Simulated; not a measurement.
**Ta2C: energy landscapes**

This session takes Ta2C and sets out to disturb the structure and relax it again.

Method: DFT PBEsol, scalar-relativistic, plane waves, PAW.

1 further run of the same task is left out (set aside as unsound or not needed).

## 1. Starting point

The structure is trigonal, space group P-3m1 (No. 164). Conventional cell: a = 3.095 Å, b = 3.095 Å, c = 4.921 Å, α = 90.00°, β = 90.00°, γ = 120.00°. Ta (site symmetry 3m) is surrounded by 3 C at 2.18 Å. C (site symmetry -3m) is surrounded by 6 Ta at 2.18 Å.

Coordinates:

```
Ta C
1.0
     3.09530    0.00000    0.00000
    -1.54765    2.68061    0.00000
     0.00000    0.00000    4.92108
Ta C
2 1
Direct
  0.33333 0.66667 0.25288
  0.66667 0.33333 0.74712
  0.00000 0.00000 0.00000
```

This cell was relaxed beforehand with the same method: volume 13.61 Å³/atom, gap on the mesh none (metal).

## 2. The undisturbed cell

The input, input.yaml:

```yaml
crystal:
  lattice:
    - [3.0953006965, 0.0, 0.0]
    - [-1.5476503483, 2.6806090356, 0.0]
    - [0.0, 0.0, 4.9210802952]
  atoms:
    - { symbol: Ta, position: [0.3333333333, 0.6666666667, 0.2528761937] }
    - { symbol: Ta, position: [0.6666666667, 0.3333333333, 0.7471238063] }
    - { symbol: C, position: [0.0, 0.0, 0.0] }
basis:
  ecutwfc: 420
kpoints:
  mp_grid: { grid: [12, 12, 8] }
hamiltonian:
  xc: pbesol
scf:
  occupations: { method: gaussian, width: 0.15 }
output:
  forces: true
  stress: true
  eigenvalues: true
  write_density: true
  write_potential: true
  elf: true
  volumetric_format: npy
```

Started as:

```sh
$ dft run input.yaml --threads 1 --pin off --max-ram 2560MiB --backend cpu --events-out ev --progress --plain --runs-dir out
```

What it wrote (excerpt; [...] marks lines left out):

```text
Warning: RAYON_NUM_THREADS=1 ignored (pool sized by the plan → 1); use --threads N
[...]
Pseudopotentials: kind: paw
Pseudopotential: Ta, paw, valence charge 13, recommended cutoff 420 eV (normal), Ta.paw
Pseudopotential: C, paw, valence charge 4, recommended cutoff 420 eV (normal), C.paw
Functional definition: PBEsol
[...]
Crystal: 3 atoms, lattice volume = 40.832 Å³
Basis set: ecut = 420 eV, 785 PW (Γ), exchange–correlation on 48×48×72 points (8 copies of the dense FFT grid, shifted against one another)
Bands: 19, of which v1, the nominal top of the filled ones, is band 15 counted from 1 (14 counted from 0)
Symmetry: 12 space group operations
Space group: P-3m1 (ITA 164), of the structure as read, at distance tolerance 3.4e-5 Å
[...]
Free energy (F): -19861.678762 eV
[...]
E sigma→0 (E₀):  -19861.675341 eV
Entropy (-TS):   -0.006842 eV (-2.281 meV/atom)
Fermi energy:    18.604806 eV
[...]
--- Forces (eV/Å), atoms counted from 1 ---
  atom   1  Ta     0.00000000     0.00000000    -0.02007352
  atom   2  Ta    -0.00000000    -0.00000000     0.02007352
  atom   3  C     -0.00000000    -0.00000000     0.00000000
[...]
--- Stress (GPa, compression-positive) ---
       -0.019260      -0.000000      -0.000000
       -0.000000      -0.019260      -0.000000
       -0.000000      -0.000000       0.014291
  P = ⅓ Tr σ = -0.0081 GPa (-0.081 kbar)
--- Band table (eV; the first three rows and the last of 131) ---
  k-point 0: bands = ["-49.1418", "-49.0696", "-16.1650", "-15.4478", "-15.4478", "-15.3312", "-15.3312", "-15.2469", "5.5881", "11.7021", "14.9743", "14.9743", "15.5873", "18.5742", "19.0973", "19.0973", "19.7178", "19.7178", "20.9703"]
[...]
```

Wall time 7.3 s (1 thread of Arm Neoverse V1, shared host); peak memory 0.34 GiB.

Density in a lattice plane of the grid's cell (edges 3.10 and 4.92 Å, at 0.000 of the third edge), which holds C.

Ten even steps from ' ' (0.15 e/Å³) to '@' (1.76 e/Å³):
```
@@@@%%++--::..      ..::--++%%@@
####**==::..............::==**##
====--::::....::::::....::::--==
::..........::--==--::..........
        ....--==++==--....      
          ..::--==--::..        
          ....::::::....        
              ......            
                                
                                
                                
              ......            
          ....::::::....        
          ..::--==--::..        
        ....--==++==--....      
::..........::--==--::..........
====--::::....::::::....::::--==
####**==::..............::==**##
@@@@%%++--::..      ..::--++%%@@
@@@@@@**==::..      ..::==**@@@@
```
Columns run along the first of these edges and rows up along the second, over one cell in 16 and 20 even steps from the bottom left corner. Atoms in the plane (fractional): C at (0.00, 0.00).

ELF in the same plane.

Values, 12 rows by 8 columns:
```
0.51 0.72 0.68 0.27 0.14 0.27 0.68 0.72
0.75 0.69 0.33 0.17 0.21 0.17 0.33 0.69
0.51 0.38 0.16 0.26 0.41 0.27 0.16 0.38
0.37 0.29 0.16 0.21 0.32 0.21 0.16 0.29
0.41 0.38 0.29 0.23 0.23 0.23 0.29 0.38
0.44 0.44 0.42 0.38 0.36 0.38 0.42 0.44
0.41 0.38 0.29 0.23 0.23 0.23 0.29 0.38
0.37 0.29 0.16 0.21 0.32 0.21 0.16 0.29
0.51 0.38 0.16 0.27 0.41 0.26 0.16 0.38
0.75 0.69 0.33 0.17 0.21 0.17 0.33 0.69
0.51 0.72 0.68 0.27 0.14 0.27 0.68 0.72
0.01 0.48 0.76 0.45 0.25 0.45 0.76 0.48
```
Columns run along the first of these edges and rows up along the second, over one cell in 8 and 12 even steps from the bottom left corner. Atoms in the plane (fractional): C at (0.00, 0.00).

Both are smooth fields of the valence electrons: close to the nuclei they are not physical.

Maxima of ELF outside the ion cores: 0.78 in the shell around C, 0.7 Å from C; 0.74 between the atoms, 1.7 Å from Ta.

The reference gives a free energy of -19861.6788 eV, pressure -0.01 GPa, largest force 0.020 eV/Å and gap on the mesh none (metal).

## 3. The disturbance

All atoms moved at random, sigma 0.05 Å a component. Displacements in the unstrained cell, with the mean shift removed:

```
atom  ux (Å)  uy (Å)  uz (Å)
 Ta1   0.012   0.025  -0.017
 Ta2  -0.040  -0.037   0.030
  C3   0.028   0.012  -0.013
```

## 4. Single point of the disturbed structure

The input, input.yaml:

```yaml
crystal:
  lattice:
    - [3.0953006965, 0.0, 0.0]
    - [-1.5476503483, 2.6806090355, 0.0]
    - [0.0, 0.0, 4.9210802952]
  atoms:
    - { symbol: Ta, position: [0.341952827, 0.6758773554, 0.2494425019] }
    - { symbol: Ta, position: [0.6467602787, 0.3194739281, 0.7531816301] }
    - { symbol: C, position: [0.0112868943, 0.0046487165, -0.002624132] }
basis:
  ecutwfc: 420
kpoints:
  mp_grid: { grid: [12, 12, 8] }
hamiltonian:
  xc: pbesol
scf:
  occupations: { method: gaussian, width: 0.15 }
output:
  forces: true
  stress: true
  eigenvalues: true
```

Started as:

```sh
$ dft run input.yaml --threads 1 --pin off --max-ram 2560MiB --backend cpu --events-out ev --progress --plain --runs-dir out
```

What it wrote (excerpt; [...] marks lines left out):

```text
Warning: RAYON_NUM_THREADS=1 ignored (pool sized by the plan → 1); use --threads N
[...]
[... 4 set-up lines as earlier in the session ...]
[...]
Crystal: 3 atoms, lattice volume = 40.832 Å³
[...]
--- Stress (GPa, compression-positive) ---
        2.464671       0.727395      -2.442108
        0.727395       1.425236      -2.457066
       -2.442108      -2.457066       3.050488
  P = ⅓ Tr σ = 2.3135 GPa (23.135 kbar)
--- Band table (eV; the first three rows and the last of 580) ---
  k-point 0: bands = ["-49.1475", "-49.0706", "-16.1838", "-15.4707", "-15.4465", "-15.3571", "-15.3277", "-15.2518", "5.5375", "11.6160", "14.7344", "14.7813", "15.6403", "18.4632", "19.0230", "19.1348", "19.5277", "19.8877", "20.8538"]
[...]
```

It took 38 s on 1 thread of Arm Neoverse V1, shared host; peak memory 0.66 GiB.

[end of part 1 of 2]
